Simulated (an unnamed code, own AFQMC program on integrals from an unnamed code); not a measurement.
# The rhenium atom (sextet): AFQMC on the coupled-cluster ladder, def2-SVP

How near does AFQMC come to the top of the ladder for the rhenium atom (sextet)?

The runs use the unnamed code, Gaussian basis, and an in-house AFQMC program on its integrals; all values are calculated; def2-SVP, frozen cores.

To be run: Full CI; PBE (unrestricted); r2SCAN (unrestricted); PBE0 (unrestricted); B3LYP (unrestricted); wB97M-V (unrestricted); B2PLYP (unrestricted); CCSD(T) on UHF; Full CI; Full CI (octet); CCSDT(Q) on UHF; CCSDTQ on UHF; Phaseless AFQMC, CISD trial on UHF; Phaseless AFQMC, single-determinant trial on UHF; Free-projection AFQMC, CISD trial on UHF.

## 1. The atom

A free atom, in its lowest state of this spin that the program finds. No spin-orbit coupling is included. Elements past krypton take def2 core potentials.

1 atom, charge 0, spin multiplicity 6.

## 2. Full CI

The input, in.yaml:

```yaml
crystal:
  periodic: [false, false, false]
  atoms:
    - {symbol: Re, position_ang: [0.000000, 0.000000, 0.000000]}
basis:
  gaussian: {orbitals: def2-SVP}
magnetization: {spin_polarized: false, initial_magnetization: 5}
correlation: {method: fci, electrons: outside_noble_gas}
```

Launch:

```bash
$ dft run in.yaml --threads 1 --pin off --events-out ev --progress --plain --max-ram 24576MiB --backend cuda --devices 0, --max-vram 18GiB
```

Log:

```text
Functional definition: HF
  name "HF"
  cite "Fock, Z. Phys. 61, 126 (1930) doi:10.1007/BF01340294"
  parent pbe
  exchange = exact_x
  correlation = 0
302 factors; integrals over basis functions are off by at most 3.3e-8 eV
mean field evaluation 1: about -2108.7067 eV, gradient 7.9e0 eV
mean field evaluation 2: about -2108.7067 eV, gradient 7.9e0 eV
mean field evaluation 4: about -2109.4415 eV, gradient 2.0e0 eV
mean field evaluation 8: about -2109.4583 eV, gradient 2.8e-4 eV
mean field evaluation 16: about -2107.6816 eV, gradient 5.7e-1 eV
mean field -2109.45827311 eV, -77.5211616948 hartree, gradient 7.8e-7 eV, S^2 8.750000; 1 other end points of the search recorded, 0 dependent functions left out
mean field evaluation 32: about -2109.5179 eV, gradient 4.3e0 eV
4 core orbitals not correlated: weight in the atoms' cores, before any rotation towards them, 1.000 or more for the frozen orbitals, at most 0.000 for the correlated occupied ones
reference -2109.45827311 eV, -77.5211616948 hartree; 6, 1 occupied and 22, 27 virtual orbitals, 302 factors
state -2112.31663291 eV, -77.6262044800 hartree
Total energy: -2112.31663291 eV, -77.6262044800 hartree
```

Run time: 64 s. Hardware: 1 × NVIDIA H100 80GB HBM3 with 1 thread of AMD EPYC 7R13 (Zen 3), shared host; peak host memory 1.5 GiB.

From the report: 1,318,244 determinants, symmetry Ag.

## 3. PBE (unrestricted)

The input, in.yaml:

```yaml
crystal:
  periodic: [false, false, false]
  atoms:
    - {symbol: Re, position_ang: [0.000000, 0.000000, 0.000000]}
basis:
  gaussian: {orbitals: def2-SVP}
magnetization: {spin_polarized: true, initial_magnetization: 5}
hamiltonian: {xc: {name: PBE}}
output: {orbitals: {seedname: orbitals}}
```

Launch:

```bash
$ dft run in.yaml --threads 1 --pin off --events-out ev --progress --plain --max-ram 8192MiB --backend cpu
```

Log:

```text
Functional definition: PBE
  name "PBE"
  cite "Perdew, Burke & Ernzerhof, Phys. Rev. Lett. 77, 3865 (1996) doi:10.1103/PhysRevLett.77.3865"
  parent pbe
  parameter kappa = 0.804
  parameter beta = 0.06672455060314922
  exchange = pbe_x(kappa = kappa, mu = beta*pi^2/3)
  correlation = pbe_c(beta = beta)
297 factors; their error is unknown
mean field evaluation 1: about -2125.1554 eV, gradient 1.5e1 eV
mean field evaluation 2: about -2122.5926 eV, gradient 3.0e1 eV
mean field evaluation 4: about -2127.9462 eV, gradient 1.3e0 eV
mean field evaluation 8: about -2127.9414 eV, gradient 9.9e-3 eV
mean field evaluation 16: about -2126.6703 eV, gradient 4.3e-1 eV
mean field evaluation 32: about -2126.6503 eV, gradient 4.0e-2 eV
mean field -2127.94144879 eV, -78.2004058725 hartree, gradient 3.4e-6 eV, S^2 8.763424; 6 other end points of the search recorded, 0 dependent functions left out
reference -2127.94147349 eV, -78.2004067800 hartree; 10, 5 occupied and 22, 27 virtual orbitals, 297 factors
Total energy: -2127.94147349 eV, -78.2004067800 hartree
```

It took 2 s on 1 thread of AMD EPYC 7R13 (Zen 3), shared host; peak memory 1.5 GiB.

From the report: ⟨S²⟩ of the determinant 8.763 (pure sextet: 8.75).

## 4. r2SCAN (unrestricted)

Edit in.yaml of step 3 so:

```diff
@@ -7,3 +7,2 @@
 magnetization: {spin_polarized: true, initial_magnetization: 5}
-hamiltonian: {xc: {name: PBE}}
-output: {orbitals: {seedname: orbitals}}
+hamiltonian: {xc: {name: r2SCAN}}
```

Same command.

Log:

```text
Functional definition: r2SCAN
  name "r2SCAN"
  cite "Furness, Kaplan, Ning, Perdew & Sun, J. Phys. Chem. Lett. 11, 8208 (2020) doi:10.1021/acs.jpclett.0c02405"
  cite "Furness, Kaplan, Ning, Perdew & Sun, J. Phys. Chem. Lett. 11, 9248 (2020) doi:10.1021/acs.jpclett.0c03077"
  parent r2scan
  parameter k0 = 0.174
  parameter k1 = 0.065
  parameter a1 = 4.9479
  exchange = r2scan_x(k0 = k0, k1 = k1, a1 = a1)
  correlation = r2scan_c
297 factors; their error is unknown
mean field evaluation 1: about -2125.5838 eV, gradient 1.4e1 eV
mean field evaluation 2: about -2124.5098 eV, gradient 2.5e1 eV
mean field evaluation 4: about -2128.1774 eV, gradient 2.4e0 eV
mean field evaluation 8: about -2128.2186 eV, gradient 9.0e-2 eV
mean field evaluation 16: about -2128.2187 eV, gradient 7.0e-5 eV
mean field evaluation 32: about -2128.1382 eV, gradient 3.4e0 eV
mean field -2128.21866266 eV, -78.2105932942 hartree, gradient 5.3e-6 eV, S^2 8.791241; 6 other end points of the search recorded, 0 dependent functions left out
reference -2128.21867882 eV, -78.2105938883 hartree; 10, 5 occupied and 22, 27 virtual orbitals, 297 factors
Total energy: -2128.21867882 eV, -78.2105938883 hartree
```

Run time: 3.4 s. Hardware: 1 thread of AMD EPYC 7R13 (Zen 3), shared host; peak memory 1.5 GiB.

From the report: ⟨S²⟩ of the determinant 8.791 (pure sextet: 8.75).

## 5. PBE0 (unrestricted)

Edit in.yaml of step 4 so:

```diff
@@ -7,2 +7,3 @@
 magnetization: {spin_polarized: true, initial_magnetization: 5}
-hamiltonian: {xc: {name: r2SCAN}}
+hamiltonian: {xc: {name: PBE0}}
+output: {orbitals: {seedname: orbitals}}
```

The command is unchanged.

Log:

```text
Functional definition: PBE0
  name "PBE0"
  cite "Adamo & Barone, J. Chem. Phys. 110, 6158 (1999) doi:10.1063/1.478522"
  cite "Perdew, Burke & Ernzerhof, Phys. Rev. Lett. 77, 3865 (1996) doi:10.1103/PhysRevLett.77.3865"
  parent pbe
  parameter a = 0.25
  parameter kappa = 0.804
  parameter beta = 0.06672455060314922
  exchange = (1 - a)*pbe_x(kappa = kappa, mu = beta*pi^2/3) + a*exact_x
  correlation = pbe_c(beta = beta)
209 factors; integrals over basis functions are off by at most 1.4e-4 eV
mean field evaluation 1: about -2126.8080 eV, gradient 4.2e0 eV
mean field evaluation 2: about -2126.8597 eV, gradient 2.4e0 eV
mean field evaluation 4: about -2126.8926 eV, gradient 2.7e-1 eV
mean field evaluation 8: about -2126.8934 eV, gradient 1.6e-3 eV
mean field evaluation 16: about -2126.7852 eV, gradient 1.6e0 eV
mean field -2126.89340677 eV, -78.1618910386 hartree, gradient 5.7e-6 eV, S^2 8.766282; 2 other end points of the search recorded, 0 dependent functions left out
reference -2126.89342496 eV, -78.1618917072 hartree; 10, 5 occupied and 22, 27 virtual orbitals, 209 factors
Total energy: -2126.89342496 eV, -78.1618917072 hartree
```

Wall time 0.81 s (1 thread of AMD EPYC 7R13 (Zen 3), shared host); peak memory 1.5 GiB.

From the report: ⟨S²⟩ of the determinant 8.766 (pure sextet: 8.75).

## 6. B3LYP (unrestricted)

Edit in.yaml of step 5 so:

```diff
@@ -7,3 +7,2 @@
 magnetization: {spin_polarized: true, initial_magnetization: 5}
-hamiltonian: {xc: {name: PBE0}}
-output: {orbitals: {seedname: orbitals}}
+hamiltonian: {xc: {name: B3LYP}}
```

The command is unchanged.

Log:

```text
Functional definition: B3LYP
  name "B3LYP"
  cite "Stephens, Devlin, Chabalowski & Frisch, J. Phys. Chem. 98, 11623 (1994) doi:10.1021/j100096a001"
  cite "Becke, Phys. Rev. A 38, 3098 (1988) doi:10.1103/PhysRevA.38.3098"
  cite "Lee, Yang & Parr, Phys. Rev. B 37, 785 (1988) doi:10.1103/PhysRevB.37.785"
  cite "Vosko, Wilk & Nusair, Can. J. Phys. 58, 1200 (1980) doi:10.1139/p80-159"
  parameter a0 = 0.2
  parameter ax = 0.72
  parameter ac = 0.81
  exchange = (1 - a0 - ax)*slater_x + ax*b88_x + a0*exact_x
  correlation = (1 - ac)*vwn_rpa_c + ac*lyp_c
209 factors; integrals over basis functions are off by at most 1.4e-4 eV
mean field evaluation 1: about -2127.8120 eV, gradient 4.7e0 eV
mean field evaluation 2: about -2127.8598 eV, gradient 3.2e0 eV
mean field evaluation 4: about -2127.9170 eV, gradient 2.4e-1 eV
mean field evaluation 8: about -2127.9176 eV, gradient 1.1e-3 eV
mean field evaluation 16: about -2127.7880 eV, gradient 1.4e0 eV
mean field -2127.91763743 eV, -78.1995308212 hartree, gradient 2.5e-5 eV, S^2 8.761048; 2 other end points of the search recorded, 0 dependent functions left out
reference -2127.91777841 eV, -78.1995360021 hartree; 10, 5 occupied and 22, 27 virtual orbitals, 209 factors
Total energy: -2127.91777841 eV, -78.1995360021 hartree
```

Wall time 0.75 s (1 thread of AMD EPYC 7R13 (Zen 3), shared host); peak memory 1.5 GiB.

From the report: ⟨S²⟩ of the determinant 8.761 (pure sextet: 8.75).

## 7. wB97M-V (unrestricted)

Edit in.yaml of step 6 so:

```diff
@@ -7,2 +7,3 @@
 magnetization: {spin_polarized: true, initial_magnetization: 5}
-hamiltonian: {xc: {name: B3LYP}}
+hamiltonian: {xc: {name: wB97M-V}}
+output: {orbitals: {seedname: orbitals}}
```

Launched as before.

Log:

```text
Functional definition: wB97M-V
  name "wB97M-V"
  cite "Mardirossian & Head-Gordon, J. Chem. Phys. 144, 214110 (2016) doi:10.1063/1.4952647"
  cite "Becke, J. Chem. Phys. 107, 8554 (1997) doi:10.1063/1.475007"
  cite "Vydrov & Van Voorhis, J. Chem. Phys. 133, 244103 (2010) doi:10.1063/1.3521275"
  # Of w^i u^j: cxij and so on, Table III.
  parameter omega = 0.3/bohr
  parameter cx = 0.15
  parameter cx01 = 1.007
  parameter cx10 = 0.259
  parameter css00 = 0.443
  parameter css04 = -1.437
  parameter css10 = -4.535
  parameter css20 = -3.390
  parameter css43 = 4.278
  parameter cos00 = 1.000
  parameter cos10 = 1.358
  parameter cos20 = 2.924
  parameter cos21 = -8.812
  parameter cos60 = -1.390
  parameter cos61 = 9.142
  parameter b = 6.0
  parameter c = 0.01
  gx(w, u) = 1 - cx + cx01*u + cx10*w
  gss(w, u) = css00 + css04*u^4 + css10*w + css20*w^2 + css43*w^4*u^3
  gos(w, u) = cos00 + cos10*w + (cos20 + cos21*u)*w^2 + (cos60 + cos61*u)*w^6
  exchange = spin_sum(e_x_unif_sr(omega)*gx(b97_w, b97_u_x)) + cx*exact_x_sr(omega) + exact_x_lr(omega)
  correlation = spin_sum(e_c_pw_mod_same_spin*gss(b97_w, b97_u_same))
      + integral(e_c_pw_mod_opposite_spin*gos(b97_w_opposite, b97_u_opposite)) + vv10(b, c)
209 factors; integrals over basis functions are off by at most 1.4e-4 eV
64 factors; integrals over basis functions are off by at most 5.7e-4 eV
mean field evaluation 1: about -2124.7946 eV, gradient 2.7e0 eV
mean field evaluation 2: about -2124.8347 eV, gradient 3.9e-1 eV
mean field evaluation 4: about -2124.8356 eV, gradient 3.9e-1 eV
mean field evaluation 8: about -2124.8385 eV, gradient 3.6e-3 eV
mean field -2124.83845191 eV, -78.0863728404 hartree, gradient 7.9e-5 eV, S^2 8.763548; 0 other end points of the search recorded, 0 dependent functions left out
reference -2124.83847979 eV, -78.0863738649 hartree; 10, 5 occupied and 22, 27 virtual orbitals, 209 factors
Total energy: -2124.83847979 eV, -78.0863738649 hartree
```

Run time: 2.8 s. Hardware: 1 thread of AMD EPYC 7R13 (Zen 3), shared host; peak memory 1.5 GiB.

From the report: ⟨S²⟩ of the determinant 8.764 (pure sextet: 8.75).

## 8. B2PLYP (unrestricted)

Edit in.yaml of step 7 so:

```diff
@@ -7,3 +7,3 @@
 magnetization: {spin_polarized: true, initial_magnetization: 5}
-hamiltonian: {xc: {name: wB97M-V}}
-output: {orbitals: {seedname: orbitals}}
+hamiltonian: {xc: {name: B2PLYP}}
+correlation: {electrons: outside_noble_gas}
```

Launched as before.

Log:

```text
Functional definition: B2PLYP
  name "B2PLYP"
  cite "Grimme, J. Chem. Phys. 124, 034108 (2006) doi:10.1063/1.2148954"
  cite "Becke, Phys. Rev. A 38, 3098 (1988) doi:10.1103/PhysRevA.38.3098"
  cite "Lee, Yang & Parr, Phys. Rev. B 37, 785 (1988) doi:10.1103/PhysRevB.37.785"
  parameter a = 0.53
  parameter c = 0.27
  exchange = (1 - a)*b88_x + a*exact_x
  correlation = (1 - c)*lyp_c + c*(mp2_os + mp2_ss)
209 factors; integrals over basis functions are off by at most 1.4e-4 eV
mean field evaluation 1: about -2120.5575 eV, gradient 3.2e0 eV
mean field evaluation 2: about -2120.5587 eV, gradient 3.2e0 eV
mean field evaluation 4: about -2120.6024 eV, gradient 2.7e-1 eV
mean field evaluation 8: about -2120.6028 eV, gradient 1.7e-3 eV
mean field evaluation 16: about -2120.6028 eV, gradient 2.5e-6 eV
mean field -2120.60278184 eV, -77.9307148364 hartree, gradient 2.5e-6 eV, S^2 8.768013; 0 other end points of the search recorded, 0 dependent functions left out
4 core orbitals not correlated: weight in the atoms' cores, before any rotation towards them, 1.000 or more for the frozen orbitals, at most 0.000 for the correlated occupied ones
reference -2120.60286882 eV, -77.9307180330 hartree; 6, 1 occupied and 22, 27 virtual orbitals, 209 factors
second order -2.94712526 eV of doubles, -0.00000000 eV of singles
Total energy: -2121.39859264 eV, -77.9599603440 hartree
```

Wall time 0.79 s (1 thread of AMD EPYC 7R13 (Zen 3), shared host); peak memory 1.5 GiB.

From the report: ⟨S²⟩ of the determinant 8.768 (pure sextet: 8.75).

## 9. CCSD(T) on UHF

The input, in.yaml:

```yaml
crystal:
  periodic: [false, false, false]
  atoms:
    - {symbol: Re, position_ang: [0.000000, 0.000000, 0.000000]}
basis:
  gaussian: {orbitals: def2-SVP}
magnetization: {spin_polarized: true, initial_magnetization: 5}
correlation: {method: ccsd_t, electrons: outside_noble_gas, hamiltonian_folder: ham}
```

Launch:

```bash
$ dft run in.yaml --threads 1 --pin off --events-out ev --progress --plain --max-ram 24576MiB --backend cuda --devices 0, --max-vram 18GiB
```

Log:

```text
Functional definition: HF
  name "HF"
  cite "Fock, Z. Phys. 61, 126 (1930) doi:10.1007/BF01340294"
  parent pbe
  exchange = exact_x
  correlation = 0
209 factors; integrals over basis functions are off by at most 1.4e-4 eV
mean field evaluation 1: about -2109.5179 eV, gradient 4.3e0 eV
mean field evaluation 2: about -2109.5193 eV, gradient 4.3e0 eV
mean field evaluation 4: about -2109.6919 eV, gradient 3.1e-1 eV
mean field evaluation 8: about -2109.6932 eV, gradient 6.4e-4 eV
mean field evaluation 16: about -2108.3643 eV, gradient 5.1e0 eV
mean field evaluation 32: about -2107.8051 eV, gradient 1.0e-2 eV
mean field -2109.69316150 eV, -77.5297936837 hartree, gradient 5.3e-6 eV, S^2 8.797437; 2 other end points of the search recorded, 0 dependent functions left out
4 core orbitals not correlated: weight in the atoms' cores, before any rotation towards them, 1.000 or more for the frozen orbitals, at most 0.000 for the correlated occupied ones
reference -2109.69316150 eV, -77.5297936837 hartree; 6, 1 occupied and 22, 27 virtual orbitals, 209 factors
second order -2.35496002 eV of doubles, -0.00000000 eV of singles
cycle   1  -2.54478782 eV  change   -1.9e-1 eV  update   5.1e-2
cycle   2  -2.62095418 eV  change   -7.6e-2 eV  update   2.1e-2
cycle   3  -2.62735454 eV  change   -6.4e-3 eV  update   5.3e-3
cycle   4  -2.62842212 eV  change   -1.1e-3 eV  update   2.5e-3
cycle   5  -2.62913310 eV  change   -7.1e-4 eV  update   9.7e-4
cycle   6  -2.62928278 eV  change   -1.5e-4 eV  update   1.8e-4
cycle   7  -2.62930992 eV  change   -2.7e-5 eV  update   3.0e-5
cycle   8  -2.62929942 eV  change    1.0e-5 eV  update   8.2e-6
cycle   9  -2.62930170 eV  change   -2.3e-6 eV  update   1.7e-6
perturbative correction -0.05176355 eV, -0.0019022755 hartree
Total energy: -2112.37422675 eV, -77.6283210144 hartree
```

Run time: 43 s. Hardware: 1 × NVIDIA H100 80GB HBM3 with 1 thread of AMD EPYC 7R13 (Zen 3), shared host; peak host memory 1.5 GiB.

From the report: ⟨S²⟩ of the determinant 8.797 (pure sextet: 8.75); correlation -2.6811 eV; T1 0.018; largest double amplitude 0.07.

This run also writes the integrals to the folder ham.

## 10. Full CI

The input, in.yaml:

```yaml
hamiltonian:
  integrals:
    folder: ../ham
correlation: {method: fci}
```

Same command.

Log:

```text
Functional definition: HF
  name "HF"
  cite "Fock, Z. Phys. 61, 126 (1930) doi:10.1007/BF01340294"
  parent pbe
  exchange = exact_x
  correlation = 0
reference -2109.69316150 eV, -77.5297936837 hartree; 6, 1 occupied and 22, 27 virtual orbitals, 209 factors
state -2112.38736171 eV, -77.6288037152 hartree
Total energy: -2112.38736171 eV, -77.6288037152 hartree
```

Run time: 59 s. Hardware: 1 × NVIDIA H100 80GB HBM3 with 1 thread of AMD EPYC 7R13 (Zen 3), shared host; peak host memory 1.5 GiB.

From the report: 1,318,244 determinants.

## 11. Full CI (octet)

The input, in.yaml:

```yaml
crystal:
  periodic: [false, false, false]
  atoms:
    - {symbol: Re, position_ang: [0.000000, 0.000000, 0.000000]}
basis:
  gaussian: {orbitals: def2-SVP}
magnetization: {spin_polarized: false, initial_magnetization: 7}
correlation: {method: fci, electrons: outside_noble_gas}
```

Launched as before.

Log:

```text
Functional definition: HF
  name "HF"
  cite "Fock, Z. Phys. 61, 126 (1930) doi:10.1007/BF01340294"
  parent pbe
  exchange = exact_x
  correlation = 0
302 factors; integrals over basis functions are off by at most 3.3e-8 eV
mean field evaluation 1: about -2106.8242 eV, gradient 1.1e1 eV
mean field evaluation 2: about -2106.8712 eV, gradient 1.2e1 eV
mean field evaluation 4: about -2108.0604 eV, gradient 1.3e0 eV
mean field evaluation 8: about -2108.0686 eV, gradient 2.3e-4 eV
mean field evaluation 16: about -2108.0686 eV, gradient 2.7e-6 eV
mean field evaluation 32: about -2108.0686 eV, gradient 1.2e-6 eV
mean field -2108.06860018 eV, -77.4700921562 hartree, gradient 1.2e-6 eV, S^2 15.750000; 3 other end points of the search recorded, 0 dependent functions left out
4 core orbitals not correlated: weight in the atoms' cores, before any rotation towards them, 1.000 or more for the frozen orbitals, at most 0.000 for the correlated occupied ones
reference -2108.06860018 eV, -77.4700921562 hartree; 7, 0 occupied and 21, 28 virtual orbitals, 302 factors
state -2109.74407538 eV, -77.5316647342 hartree
Total energy: -2109.74407538 eV, -77.5316647342 hartree
```

Run time: 34 s. Hardware: 1 × NVIDIA H100 80GB HBM3 with 1 thread of AMD EPYC 7R13 (Zen 3), shared host; peak host memory 1.5 GiB.

From the report: 148,320 determinants, symmetry B2u.

## 12. CCSDT(Q) on UHF

The input, in.yaml:

```yaml
crystal:
  periodic: [false, false, false]
  atoms:
    - {symbol: Re, position_ang: [0.000000, 0.000000, 0.000000]}
basis:
  gaussian: {orbitals: def2-SVP}
magnetization: {spin_polarized: true, initial_magnetization: 5}
correlation: {method: ccsdt_q, electrons: outside_noble_gas}
```

The command is unchanged.

Log:

```text
Functional definition: HF
  name "HF"
  cite "Fock, Z. Phys. 61, 126 (1930) doi:10.1007/BF01340294"
  parent pbe
  exchange = exact_x
  correlation = 0
302 factors; integrals over basis functions are off by at most 3.3e-8 eV
mean field evaluation 1: about -2109.5179 eV, gradient 4.3e0 eV
mean field evaluation 2: about -2109.5193 eV, gradient 4.3e0 eV
mean field evaluation 4: about -2109.6919 eV, gradient 3.1e-1 eV
mean field evaluation 8: about -2109.6932 eV, gradient 6.4e-4 eV
mean field evaluation 16: about -2108.3636 eV, gradient 5.1e0 eV
mean field evaluation 32: about -2107.8051 eV, gradient 1.0e-2 eV
mean field evaluation 64: about -2107.8055 eV, gradient 1.2e-4 eV
mean field -2109.69316295 eV, -77.5297937370 hartree, gradient 5.3e-6 eV, S^2 8.797438; 3 other end points of the search recorded, 0 dependent functions left out
determinant -2109.69316295 eV, -77.5297937370 hartree, with singles and doubles -2112.32233875 eV, -77.6264141656 hartree
determinant -2107.80545567 eV, -77.4604217739 hartree, with singles and doubles -2110.47103829 eV, -77.5583801287 hartree
4 core orbitals not correlated: weight in the atoms' cores, before any rotation towards them, 1.000 or more for the frozen orbitals, at most 0.000 for the correlated occupied ones
reference -2109.69316295 eV, -77.5297937370 hartree; 6, 1 occupied and 22, 27 virtual orbitals, 302 factors
second order -2.35500580 eV of doubles, -0.00000000 eV of singles
cycle   1  -2.54482878 eV  change   -1.9e-1 eV  update   5.6e-2
cycle   2  -2.68172514 eV  change   -1.4e-1 eV  update   2.4e-2
cycle   3  -2.68637938 eV  change   -4.7e-3 eV  update   7.0e-3
cycle   4  -2.68765496 eV  change   -1.3e-3 eV  update   3.8e-3
cycle   5  -2.68952479 eV  change   -1.9e-3 eV  update   1.7e-3
cycle   6  -2.69065037 eV  change   -1.1e-3 eV  update   5.0e-4
cycle   7  -2.69051782 eV  change    1.3e-4 eV  update   1.8e-4
cycle   8  -2.69045144 eV  change    6.6e-5 eV  update   5.9e-5
cycle   9  -2.69045744 eV  change   -6.0e-6 eV  update   1.9e-5
cycle  10  -2.69045820 eV  change   -7.6e-7 eV  update   8.2e-6
cycle  11  -2.69045736 eV  change    8.4e-7 eV  update   4.6e-6
cycle  12  -2.69045724 eV  change    1.3e-7 eV  update   1.3e-6
cycle  13  -2.69045727 eV  change   -3.2e-8 eV  update   2.7e-7
perturbative correction -0.00365788 eV, -0.0001344245 hartree
Total energy: -2112.38727809 eV, -77.6288006425 hartree
```

It took 9 s on 1 × NVIDIA H100 80GB HBM3 with 1 thread of AMD EPYC 7R13 (Zen 3), shared host; peak host memory 1.5 GiB.

From the report: ⟨S²⟩ of the determinant 8.797 (pure sextet: 8.75); correlation -2.6941 eV; T1 0.018; largest double amplitude 0.08.

(Part 1 of 2 ends here.)
